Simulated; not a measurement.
# Monolayer ZrSiTe: simulated STM, part 2 of 3

Aim: relax monolayer ZrSiTe, then simulate its STM images at several biases.

DFT PBE+D3(BJ), scalar-relativistic, plane waves, PAW.

### 4 Relaxing the atoms

The input, input.yaml:

```yaml
crystal:
  lattice:
    - [3.638598264, 0.0, 0.0]
    - [0.0, 3.638598264, 0.0]
    - [0.0, 0.0, 24.0389488046]
  atoms:
    - { symbol: Te, position: [0.5, 0.0, 0.3535928326] }
    - { symbol: Zr, position: [0.0, 0.5, 0.4115489763] }
    - { symbol: Si, position: [0.0, 0.0, 0.4999999985] }
    - { symbol: Si, position: [0.5, 0.5, 0.4999999985] }
    - { symbol: Zr, position: [0.5, 0.0, 0.5884510224] }
    - { symbol: Te, position: [0.0, 0.5, 0.6464071674] }
basis:
  ecutwfc: 420.0
  fft_grid_basis: typed
kpoints:
  mp_grid: { grid: [7, 7, 1] }
hamiltonian:
  xc: pbe
  dispersion: d3bj
  pseudopotentials: { kind: paw }
scf:
  occupations: { method: gaussian, width: 0.05 }
output:
  forces: true
  eigenvalues: true
efield:
  axis: 3
  dipole_correction: true
  ramp_width: 0.04
relax:
  adjacent_minimum: "off"
  f_tol: 0.04
  max_steps: 40
```

Started as:

```sh
$ dft run input.yaml --threads 1 --pin off --max-ram 2211MiB --backend cpu --events-out ev --progress --plain --runs-dir out
```

Standard output:

```text
Warning: RAYON_NUM_THREADS=1 ignored (pool sized by the plan → 1); use --threads N
Engine: dft, aarch64-unknown-linux-gnu
Pseudopotentials: kind: paw
Pseudopotential: Te, paw, valence charge 16, recommended cutoff 420 eV (normal), Te.paw
Pseudopotential: Zr, paw, valence charge 12, recommended cutoff 420 eV (normal), Zr.paw
Pseudopotential: Si, paw, valence charge 4, recommended cutoff 420 eV (normal), Si.paw
Functional definition: PBE
  parameter kappa = 0.804
  parameter beta = 0.06672455060314922
  exchange = pbe_x(kappa = kappa, mu = beta*pi^2/3)
  correlation = pbe_c(beta = beta)
Crystal: 6 atoms, lattice volume = 318.261 Å³
Basis set: ecut = 420 eV, 6161 PW (Γ), exchange–correlation on 50×50×324 points (8 copies of the dense FFT grid, shifted against one another)
Bands: 39, of which v1, the nominal top of the filled ones, is band 32 counted from 1 (31 counted from 0)
Symmetry: 8 space group operations
k-points: 10 of 49
Non-local potential: Te, projectors of the file, l = 0: 2, l = 1: 2, l = 2: 2, l = 3: 2
Non-local potential: Zr, projectors of the file, l = 0: 3, l = 1: 2, l = 2: 2, l = 3: 2
Non-local potential: Si, projectors of the file, l = 0: 2, l = 1: 2, l = 2: 2
PAW form: soft (Blöchl's): semilocal exchange-correlation on the pseudo side does not see the compensation charge
PAW one-centre angular grid: Te, 590 points (default); XC on 64 Gauss nodes
PAW one-centre angular grid: Zr, 590 points (default); XC on 64 Gauss nodes
PAW one-centre angular grid: Si, 110 points (default); XC on 64 Gauss nodes
Initial density: superposition of atomic densities (neutral atoms: chi_scale 0, normalization atom), corrected by the library's trained network
Initial wavefunctions: pseudopotential atomic-orbital guess
Functional: x = pbe(κ = 0.804, μ = 0.2195149727645171), c = pbe(β = 0.06672455060314922)
SCF iter   1: F=—  HF=-23606.426830 eV  |F-HF|=—  |Δ(HF+E_count)|=         —  Δρ=2.41e-3  dr2=5.94e-2  ethr=1.77e-3  p=0.000 e·Å  D=1.30e-9 V/Å  ΔV_dip=-0.00 eV  dr2_dipole=2.32e-7  V_vac-E_F(+/−)=4.42/4.42 eV  ⟨swp⟩=8.9  Hψ=1858  notcnv=0  defer=1
efield: sawtooth ramp at fractional position 0.9800 (placed from the atoms, in the widest stretch of the axis that holds none; the zero of the levels goes with the place), width 0.0400; the density the first Hamiltonian is built on has a dipole p = 0.000 e·Å; the dipole correction subtracts the counter field D = 1.30e-9 V/Å, which shifts the + side's vacuum level by -0.00 eV against the − side's; the planar-averaged density in the ramp window peaks in size at 2.1e-5 e/Å³
preconditioner: auto → Resta (q_TF=auto, 2.088 Å⁻¹)  ε∞=3.7  [insulator: Δε(μ)=0.329 eV  Ē_g=6.734 eV  σ=0.050 eV  W_gap=1.00  n_scr=50 (ndim 8)  ℏωp=11.0 eV  f_vac=0.558  D(μ)=0.00/eV (n_scr^D=0)  ε∞_Penn≈3.7  vacuum switching on, ρ_ref=3.3e-3 e/Å³]
SCF iter   2: F=—  HF=-23606.427521 eV  |F-HF|=—  |Δ(HF+E_count)|=   6.91e-4  Δρ=1.33e-3  dr2=1.34e-2  ethr=9.28e-5  p=-0.000 e·Å  D=-6.84e-5 V/Å  ΔV_dip=0.00 eV  dr2_dipole=3.65e-6  V_vac-E_F(+/−)=4.61/4.61 eV  ⟨swp⟩=2.5  Hψ=628  notcnv=0  defer=23
SCF iter   3: F=—  HF=-23606.427523 eV  |F-HF|=—  |Δ(HF+E_count)|=   1.84e-6  Δρ=8.41e-4  dr2=1.53e-3  ethr=2.09e-5  p=0.000 e·Å  D=1.32e-4 V/Å  ΔV_dip=-0.00 eV  dr2_dipole=9.79e-6  V_vac-E_F(+/−)=4.57/4.58 eV  ⟨swp⟩=2.0  Hψ=458  notcnv=0  defer=23
SCF iter   4: F=—  HF=-23606.429402 eV  |F-HF|=—  |Δ(HF+E_count)|=   1.88e-3  Δρ=2.35e-4  dr2=2.47e-3  ethr=2.39e-6  p=-0.002 e·Å  D=-1.23e-3 V/Å  ΔV_dip=0.03 eV  dr2_dipole=8.68e-4  V_vac-E_F(+/−)=4.63/4.61 eV  ⟨swp⟩=2.4  Hψ=619  notcnv=0  defer=23
SCF iter   5: F=—  HF=-23606.429333 eV  |F-HF|=—  |Δ(HF+E_count)|=   6.94e-5  Δρ=1.41e-4  dr2=8.95e-4  ethr=2.39e-6  p=0.001 e·Å  D=7.31e-4 V/Å  ΔV_dip=-0.02 eV  dr2_dipole=3.08e-4  V_vac-E_F(+/−)=4.62/4.64 eV  ⟨swp⟩=2.0  Hψ=429  notcnv=0  defer=23
SCF iter   6: F=—  HF=-23606.429288 eV  |F-HF|=—  |Δ(HF+E_count)|=   4.51e-5  Δρ=6.51e-5  dr2=1.11e-4  ethr=1.40e-6  p=0.000 e·Å  D=2.10e-4 V/Å  ΔV_dip=-0.01 eV  dr2_dipole=3.03e-5  V_vac-E_F(+/−)=4.63/4.64 eV  ⟨swp⟩=1.0  Hψ=378  notcnv=0  defer=23
SCF iter   7: F=-23606.429278 eV  HF=-23606.429281 eV  |F-HF|=2.96e-6  |Δ(HF+E_count)|=   6.44e-6  Δρ=2.50e-5  dr2=5.04e-6  ethr=6.25e-8  p=0.000 e·Å  D=1.58e-5 V/Å  ΔV_dip=-0.00 eV  dr2_dipole=4.16e-8  V_vac-E_F(+/−)=4.65/4.65 eV  ⟨swp⟩=10.7  Hψ=1779  notcnv=0
SCF 1 converged in 7 iterations: F = -23606.429278 eV  dr2 = 5.04e-6
relax step   1: F+E_penalty+E_count = -23606.42927837 eV  Δ(F+E_penalty+E_count) = +0.000e0 eV  max|allowed force component| = 7.716e-2 eV/Å  Δτ_max = 0.0000 Å  (7 SCF iters, dr2 threshold 4.00e-5 eV, accepted)
Initial density: handed on by an earlier stage of this run
Initial wavefunctions: those handed on with the density
iter 1 solved again at ethr=2.54e-6 eV; its pass at ethr=3.10e-3 eV (dr2=1.62e-3 eV) is discarded
SCF iter   1: F=—  HF=-23606.428307 eV  |F-HF|=—  |Δ(HF+E_count)|=         —  Δρ=5.11e-4  dr2=1.55e-3  ethr=2.54e-6  p=0.000 e·Å  D=1.58e-5 V/Å  ΔV_dip=-0.00 eV  dr2_dipole=1.80e-8  V_vac-E_F(+/−)=4.67/4.67 eV  ⟨swp⟩=2.4  Hψ=1175  notcnv=0  defer=22
efield: sawtooth ramp at fractional position 0.9800 (handed on by an earlier solve), width 0.0400; the density the first Hamiltonian is built on has a dipole p = 0.000 e·Å; the dipole correction subtracts the counter field D = 1.58e-5 V/Å, which shifts the + side's vacuum level by -0.00 eV against the − side's; the planar-averaged density in the ramp window peaks in size at 2.7e-6 e/Å³
preconditioner: auto → Resta (q_TF=auto, 2.088 Å⁻¹)  ε∞=3.7  [insulator: Δε(μ)=0.356 eV  Ē_g=6.704 eV  σ=0.050 eV  W_gap=1.00  n_scr=50 (ndim 8)  ℏωp=11.0 eV  f_vac=0.554  D(μ)=0.00/eV (n_scr^D=0)  ε∞_Penn≈3.7  vacuum switching on, ρ_ref=3.3e-3 e/Å³]
SCF iter   2: F=—  HF=-23606.428037 eV  |F-HF|=—  |Δ(HF+E_count)|=   2.70e-4  Δρ=2.26e-4  dr2=1.01e-4  ethr=2.42e-6  p=-0.000 e·Å  D=-4.38e-6 V/Å  ΔV_dip=0.00 eV  dr2_dipole=4.30e-9  V_vac-E_F(+/−)=4.68/4.68 eV  ⟨swp⟩=2.0  Hψ=487  notcnv=0  defer=22
SCF iter   3: F=—  HF=-23606.428030 eV  |F-HF|=—  |Δ(HF+E_count)|=   7.80e-6  Δρ=1.19e-4  dr2=3.38e-5  ethr=1.58e-7  p=-0.000 e·Å  D=-1.36e-5 V/Å  ΔV_dip=0.00 eV  dr2_dipole=1.08e-7  V_vac-E_F(+/−)=4.67/4.67 eV  ⟨swp⟩=2.1  Hψ=533  notcnv=0  defer=22
SCF iter   4: F=—  HF=-23606.427936 eV  |F-HF|=—  |Δ(HF+E_count)|=   9.32e-5  Δρ=2.86e-5  dr2=2.98e-5  ethr=5.27e-8  p=0.000 e·Å  D=9.16e-5 V/Å  ΔV_dip=-0.00 eV  dr2_dipole=5.59e-6  V_vac-E_F(+/−)=4.68/4.68 eV  ⟨swp⟩=2.0  Hψ=463  notcnv=0  defer=22
SCF iter   5: F=—  HF=-23606.427936 eV  |F-HF|=—  |Δ(HF+E_count)|=   5.46e-7  Δρ=2.05e-5  dr2=2.78e-5  ethr=4.66e-8  p=-0.000 e·Å  D=-1.36e-4 V/Å  ΔV_dip=0.00 eV  dr2_dipole=1.05e-5  V_vac-E_F(+/−)=4.68/4.67 eV  ⟨swp⟩=2.0  Hψ=437  notcnv=0  defer=22
SCF iter   6: F=—  HF=-23606.427934 eV  |F-HF|=—  |Δ(HF+E_count)|=   1.47e-6  Δρ=7.87e-6  dr2=1.05e-6  ethr=4.34e-8  p=-0.000 e·Å  D=-2.43e-5 V/Å  ΔV_dip=0.00 eV  dr2_dipole=2.82e-7  V_vac-E_F(+/−)=4.67/4.67 eV  ⟨swp⟩=1.7  Hψ=384  notcnv=0  defer=22
SCF iter   7: F=—  HF=-23606.427934 eV  |F-HF|=—  |Δ(HF+E_count)|=   4.26e-8  Δρ=2.83e-6  dr2=1.08e-7  ethr=1.63e-9  p=-0.000 e·Å  D=-6.83e-6 V/Å  ΔV_dip=0.00 eV  dr2_dipole=2.34e-8  V_vac-E_F(+/−)=4.67/4.67 eV  ⟨swp⟩=2.0  Hψ=508  notcnv=0  defer=22
SCF iter   8: F=-23606.427934 eV  HF=-23606.427934 eV  |F-HF|=2.60e-9  |Δ(HF+E_count)|=   2.86e-8  Δρ=7.06e-7  dr2=4.57e-9  ethr=1.56e-10  p=-0.000 e·Å  D=-2.73e-6 V/Å  ΔV_dip=0.00 eV  dr2_dipole=2.89e-10  V_vac-E_F(+/−)=4.67/4.67 eV  ⟨swp⟩=12.2  Hψ=1710  notcnv=0
SCF 2 converged in 8 iterations: F = -23606.427934 eV  dr2 = 4.57e-9
relax step   2: F+E_penalty+E_count = -23606.42793440 eV  Δ(F+E_penalty+E_count) = +1.344e-3 eV  max|allowed force component| = 1.523e-1 eV/Å  Δτ_max = 0.0200 Å  (8 SCF iters, rejected (line search))
SCF iter   1: F=—  HF=-23606.430084 eV  |F-HF|=—  |Δ(HF+E_count)|=         —  Δρ=3.22e-4  dr2=6.06e-4  ethr=8.96e-6  p=-0.000 e·Å  D=-2.73e-6 V/Å  ΔV_dip=0.00 eV  dr2_dipole=1.77e-9  V_vac-E_F(+/−)=4.66/4.66 eV  ⟨swp⟩=2.3  Hψ=741  notcnv=0  defer=22
efield: sawtooth ramp at fractional position 0.9800 (handed on by an earlier solve), width 0.0400; the density the first Hamiltonian is built on has a dipole p = -0.000 e·Å; the dipole correction subtracts the counter field D = -2.73e-6 V/Å, which shifts the + side's vacuum level by +0.00 eV against the − side's; the planar-averaged density in the ramp window peaks in size at 1.6e-6 e/Å³
preconditioner: auto → Resta (q_TF=auto, 2.088 Å⁻¹)  ε∞=3.7  [insulator: Δε(μ)=0.338 eV  Ē_g=6.706 eV  σ=0.050 eV  W_gap=1.00  n_scr=50 (ndim 8)  ℏωp=11.0 eV  f_vac=0.555  D(μ)=0.00/eV (n_scr^D=0)  ε∞_Penn≈3.7  vacuum switching on, ρ_ref=3.3e-3 e/Å³]
SCF iter   2: F=—  HF=-23606.429963 eV  |F-HF|=—  |Δ(HF+E_count)|=   1.21e-4  Δρ=1.44e-4  dr2=4.08e-5  ethr=9.46e-7  p=-0.000 e·Å  D=-8.60e-6 V/Å  ΔV_dip=0.00 eV  dr2_dipole=6.45e-8  V_vac-E_F(+/−)=4.66/4.66 eV  ⟨swp⟩=2.0  Hψ=568  notcnv=0  defer=22
SCF iter   3: F=—  HF=-23606.429875 eV  |F-HF|=—  |Δ(HF+E_count)|=   8.81e-5  Δρ=7.45e-5  dr2=1.38e-5  ethr=6.38e-8  p=0.000 e·Å  D=2.96e-5 V/Å  ΔV_dip=-0.00 eV  dr2_dipole=5.53e-7  V_vac-E_F(+/−)=4.66/4.66 eV  ⟨swp⟩=2.0  Hψ=508  notcnv=0  defer=22
SCF iter   4: F=—  HF=-23606.429880 eV  |F-HF|=—  |Δ(HF+E_count)|=   4.88e-6  Δρ=3.25e-5  dr2=7.69e-5  ethr=2.16e-8  p=-0.000 e·Å  D=-2.19e-4 V/Å  ΔV_dip=0.01 eV  dr2_dipole=2.86e-5  V_vac-E_F(+/−)=4.66/4.66 eV  ⟨swp⟩=2.1  Hψ=470  notcnv=0  defer=22  recentre
SCF iter   5: F=—  HF=-23606.429876 eV  |F-HF|=—  |Δ(HF+E_count)|=   4.32e-6  Δρ=1.11e-5  dr2=1.25e-6  ethr=2.16e-8  p=0.000 e·Å  D=2.03e-5 V/Å  ΔV_dip=-0.00 eV  dr2_dipole=2.72e-7  V_vac-E_F(+/−)=4.66/4.66 eV  ⟨swp⟩=2.0  Hψ=446  notcnv=0  defer=22
SCF iter   6: F=—  HF=-23606.429876 eV  |F-HF|=—  |Δ(HF+E_count)|=   2.52e-8  Δρ=4.38e-6  dr2=1.70e-7  ethr=1.96e-9  p=-0.000 e·Å  D=-4.27e-6 V/Å  ΔV_dip=0.00 eV  dr2_dipole=1.16e-8  V_vac-E_F(+/−)=4.66/4.66 eV  ⟨swp⟩=2.0  Hψ=512  notcnv=0  defer=22
SCF iter   7: F=-23606.429876 eV  HF=-23606.429876 eV  |F-HF|=5.48e-9  |Δ(HF+E_count)|=   3.33e-8  Δρ=1.74e-6  dr2=2.43e-8  ethr=1.56e-10  p=0.000 e·Å  D=3.74e-7 V/Å  ΔV_dip=-0.00 eV  dr2_dipole=1.72e-10  V_vac-E_F(+/−)=4.66/4.66 eV  ⟨swp⟩=11.8  Hψ=1713  notcnv=0
SCF 3 converged in 7 iterations: F = -23606.429876 eV  dr2 = 2.43e-8
relax step   3: F+E_penalty+E_count = -23606.42987566 eV  Δ(F+E_penalty+E_count) = -5.973e-4 eV  max|allowed force component| = 1.122e-3 eV/Å  Δτ_max = 0.0082 Å  (7 SCF iters, accepted)
SCF converged after 7 iterations
Free energy (F): -23606.429876 eV
Harris-Foulkes:  -23606.429876 eV  (|F-HF|=5.48e-9)
Internal energy: -23606.429876 eV  (E = F + TS)
E sigma→0 (E₀):  -23606.429876 eV
Entropy (-TS):   -0.000000 eV (-0.000 meV/atom)
Fermi energy:    2.169471 eV
Dipole field:    D = -0.000014 V/Å  (p = -0.000024 e·Å, saw-weighted, corrected)
Work function:   Φ+ = 4.6602 eV   Φ− = 4.6599 eV
Levels:          The Fermi level and band energies are counted from a zero that moves with the ramp; work functions are not
--- Per-component energies (eV) ---
  E_band       = -1233.685196
  E_kinetic    = 1113.826201
  E_local      = -43121.457995  (includes V_loc(G=0)·N_el)
  E_nonlocal   = -409.578742
  E_hartree    = 21399.625191
  E_xc         = -686.419813
  E_vxc        = -689.287899  (∫ρ·V_xc dr)
  E_paw        = -16258.697609  (= ΣΔE_a)
  E_vpaw       = -926.457584  (= ΣTr[D̂ρ^β])
  E_aug_tail   = -0.000334  (compensation charges beyond the density's cutoff)
  E_efield     = 0.000000  (sawtooth field / dipole correction)
  E_vefield    = 0.000000  (∫n·V_field dr)
  E_ewald      = 14358.654870
  E_disp       = -2.381646  (pairwise vdW)
  E_smearing   = -0.000000  (= −TS)
  E_closure    = -0.000000  (closes the sum)
  Σ components = -23606.429876   (vs F -23606.429876, Δ=0.00e0)
--- Forces (eV/Å), atoms counted from 1 ---
  atom   1  Te     0.00000000     0.00000000     0.00101110
  atom   2  Zr    -0.00000000     0.00000000     0.00035875
  atom   3  Si    -0.00000000     0.00000000     0.00006962
  atom   4  Si     0.00000000     0.00000000     0.00006962
  atom   5  Zr    -0.00000000     0.00000000    -0.00038175
  atom   6  Te     0.00000000     0.00000000    -0.00112081
  max |Σ_I F_I| component: 6.52e-6 eV/Å
--- Band table (eV; the first three rows and the last of 10) ---
  k-point 0: bands = ["-46.7097", "-46.7094", "-34.2828", "-34.2828", "-34.2789", "-34.2789", "-34.2475", "-34.2475", "-34.2475", "-34.2475", "-34.2377", "-34.2377", "-24.8656", "-24.8481", "-24.6865", "-24.6865", "-24.6852", "-24.6852", "-9.8706", "-9.6446", "-8.5613", "-2.6321", "-1.4394", "-0.5967", "-0.2437", "-0.2437", "0.3097", "0.5159", "1.1581", "1.1581", "1.5442", "1.5442", "3.0204", "3.5827", "3.9422", "4.3420", "4.4602", "4.5115", "4.5115"]
  k-point 1: bands = ["-46.7078", "-46.7075", "-34.2838", "-34.2838", "-34.2769", "-34.2769", "-34.2479", "-34.2479", "-34.2473", "-34.2473", "-34.2369", "-34.2369", "-24.8596", "-24.8441", "-24.7218", "-24.7209", "-24.6829", "-24.6817", "-9.6747", "-9.4877", "-8.4115", "-2.5042", "-2.0166", "-1.2115", "-0.2215", "-0.0898", "-0.0548", "0.3587", "1.0657", "1.1440", "1.3974", "1.4515", "3.3445", "3.5409", "3.6492", "4.3985", "4.5112", "4.6073", "5.0806"]
  k-point 2: bands = ["-46.7034", "-46.7032", "-34.2859", "-34.2859", "-34.2727", "-34.2727", "-34.2489", "-34.2489", "-34.2469", "-34.2469", "-34.2347", "-34.2347", "-24.8455", "-24.8361", "-24.8001", "-24.7993", "-24.6747", "-24.6739", "-9.1793", "-9.0931", "-7.9443", "-3.9857", "-2.3010", "-1.5112", "-0.9385", "-0.5718", "0.4852", "0.6868", "0.9561", "1.0141", "1.1082", "1.6315", "2.5708", "3.2224", "4.3395", "4.7236", "4.8005", "5.0000", "5.0672"]
  k-point 9: bands = ["-46.6905", "-46.6905", "-34.2900", "-34.2900", "-34.2582", "-34.2582", "-34.2512", "-34.2512", "-34.2510", "-34.2510", "-34.2299", "-34.2299", "-24.8319", "-24.8301", "-24.8287", "-24.8266", "-24.8056", "-24.8045", "-8.1612", "-8.1584", "-5.3695", "-4.5736", "-3.1215", "-2.2974", "-1.8456", "-1.8303", "-1.7769", "-1.7382", "-0.1080", "0.1080", "0.5700", "0.7012", "3.6231", "3.7441", "5.1274", "5.2823", "5.5319", "5.7998", "5.9022"]
--- Relaxed structure (3 steps of the walk, 2 accepted, 0 SCFs on fresh bases) ---
  F+E_penalty+E_count = -23606.42987566 eV   max|allowed force component| = 1.122e-3 eV/Å
  atoms:
    - { symbol: Te, position: [0.5, 0.0, 0.35325203902634233] }
    - { symbol: Zr, position: [-1.2405596825067865e-36, 0.5, 0.4116268728544954] }
    - { symbol: Si, position: [-4.135198941689288e-37, 0.0, 0.4999997087042223] }
    - { symbol: Si, position: [0.5, 0.5, 0.4999997087042223] }
    - { symbol: Zr, position: [0.5, 0.0, 0.5883730249435584] }
    - { symbol: Te, position: [1.6540795766757152e-36, 0.5, 0.6467486414671593] }
```

Wall time 46 s (1 thread of Arm Neoverse V1, shared host); peak memory 0.49 GiB.

Step by step:

```
step  E - E(step 1) (eV/cell)  largest force component (eV/Å)
   1                   0.0000                          0.0772
   2                   0.0013                          0.1523
   3                  -0.0006                          0.0011
```

Step 1 is the start. Step 2 was tried and not accepted.

Read from this run: work function 4.66 eV.

(Continued in part 3 of 3.)
